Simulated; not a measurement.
# Sn3PbSe4: from a guess to a relaxed structure, part 2 of 4

Aim: relax a trial structure of Sn3PbSe4 and see where it ends, then test the end with a random kick.

DFT PBE, scalar-relativistic, plane waves, PAW. The steps go on from the part before.

**4. Changing settings: mp_grid.grid [6, 5, 3], scf.algorithm density_mixing**

input.yaml

```yaml
crystal:
  lattice:
    - [4.312910708, 0.0, 0.0]
    - [0.0, 6.1019321605, 0.0]
    - [0.0, 0.0, 8.6297120334]
  atoms:
    - { symbol: Sn, position: [0.0, 0.0, 0.7511014259] }
    - { symbol: Sn, position: [0.5, 0.5, 0.0] }
    - { symbol: Sn, position: [0.0, 0.0, 0.2488985741] }
    - { symbol: Pb, position: [0.5, 0.5, 0.5] }
    - { symbol: Se, position: [0.0, 0.5, 0.7561971669] }
    - { symbol: Se, position: [0.5, 0.0, 0.0] }
    - { symbol: Se, position: [0.0, 0.5, 0.2438028331] }
    - { symbol: Se, position: [0.5, 0.0, 0.5] }
basis:
  ecutwfc: 420
kpoints:
  mp_grid: { grid: [6, 5, 3] }
hamiltonian:
  xc: pbe
scf:
  occupations: { method: gaussian, width: 0.01 }
  algorithm: density_mixing
output:
  forces: true
  eigenvalues: true
  stress: true
```

On the command line:

```
$ dft run input.yaml --threads 1 --pin off --max-ram 2560MiB --backend cpu --events-out ev --progress --plain --runs-dir out
```

What it wrote, cut to the lines that bear on the results:

```text
Warning: RAYON_NUM_THREADS=1 ignored (pool sized by the plan → 1); use --threads N
[...]
Pseudopotentials: kind: paw
Pseudopotential: Sn, paw, valence charge 14, recommended cutoff 420 eV (normal), Sn.paw
Pseudopotential: Pb, paw, valence charge 14, recommended cutoff 420 eV (normal), Pb.paw
Pseudopotential: Se, paw, valence charge 16, recommended cutoff 420 eV (normal), Se.paw
Functional definition: PBE
[...]
Crystal: 8 atoms, lattice volume = 227.109 Å³
[...]
  atom   5  Se     0.00000000    -0.00000000    -0.00678491
  atom   6  Se     0.00000000     0.00000000     0.00000000
  atom   7  Se     0.00000000     0.00000000     0.00678491
  atom   8  Se     0.00000000     0.00000000     0.00000000
[...]
--- Stress (GPa, compression-positive) ---
        0.064702      -0.000000       0.000000
       -0.000000       0.005315       0.000000
        0.000000       0.000000       0.065988
  P = ⅓ Tr σ = 0.0453 GPa (0.453 kbar)
--- Band table (eV; the first three rows and the last of 24) ---
[...]
```

Wall time 18 s (1 thread of Arm Neoverse V2, shared host); peak memory 0.63 GiB.

| run | ending | energy change | pressure (GPa) | gap (eV) | force (eV/Å) | cycles | time |
| --- | --- | --- | --- | --- | --- | --- | --- |
| step 3 | converged | 0 | 0.0 | 0.10 | 0.00 | - | 3.2 min |
| variant | converged | -0.1 meV/atom | 0.0 | 0.13 | 0.01 | 7 | 18 s |

Changing the k-point mesh and solver moves the energy by -0.1 meV/atom, and the gap on the mesh goes from 0.10 to 0.13 eV. The energy is not variational in the mesh, so the sign tells nothing. A gap read on a mesh depends on which points the mesh holds, and a coarse mesh shifts the density too.

**5. Reference for the kick test**

input.yaml

```yaml
crystal:
  lattice:
    - [4.312910708, 0.0, 0.0]
    - [0.0, 6.1019321605, 0.0]
    - [0.0, 0.0, 8.6297120334]
  atoms:
    - { symbol: Sn, position: [0.0, 0.0, 0.7511014259] }
    - { symbol: Sn, position: [0.5, 0.5, 0.0] }
    - { symbol: Sn, position: [0.0, 0.0, 0.2488985741] }
    - { symbol: Pb, position: [0.5, 0.5, 0.5] }
    - { symbol: Se, position: [0.0, 0.5, 0.7561971669] }
    - { symbol: Se, position: [0.5, 0.0, 0.0] }
    - { symbol: Se, position: [0.0, 0.5, 0.2438028331] }
    - { symbol: Se, position: [0.5, 0.0, 0.5] }
basis:
  ecutwfc: 420
kpoints:
  mp_grid: { grid: [6, 4, 4] }
hamiltonian:
  xc: pbe
scf:
  occupations: { method: gaussian, width: 0.2 }
  lower_state_search: "off"
output:
  forces: true
  stress: true
  eigenvalues: true
```

On the command line:

```
$ dft run input.yaml --threads 1 --pin off --max-ram 2560MiB --backend cpu --events-out ev --progress --plain --runs-dir out
```

What it wrote, cut to the lines that bear on the results:

```text
Warning: RAYON_NUM_THREADS=1 ignored (pool sized by the plan → 1); use --threads N
[...]
Pseudopotentials: kind: paw
Pseudopotential: Sn, paw, valence charge 14, recommended cutoff 420 eV (normal), Sn.paw
Pseudopotential: Pb, paw, valence charge 14, recommended cutoff 420 eV (normal), Pb.paw
Pseudopotential: Se, paw, valence charge 16, recommended cutoff 420 eV (normal), Se.paw
Functional definition: PBE
[...]
Crystal: 8 atoms, lattice volume = 227.109 Å³
[...]
  atom   5  Se     0.00000000     0.00000000     0.00352136
  atom   6  Se     0.00000000    -0.00000000     0.00000000
  atom   7  Se     0.00000000    -0.00000000    -0.00352136
  atom   8  Se    -0.00000000     0.00000000     0.00000000
[...]
--- Stress (GPa, compression-positive) ---
       -0.234860      -0.000000       0.000000
       -0.000000       0.318813       0.000000
        0.000000       0.000000      -0.228017
  P = ⅓ Tr σ = -0.0480 GPa (-0.480 kbar)
--- Band table (eV; the first three rows and the last of 36) ---
[...]
```

Wall time 26 s (1 thread of Arm Neoverse V2, shared host); peak memory 0.72 GiB.

The cell holds 8 atoms.

(Continued in part 3 of 4.)
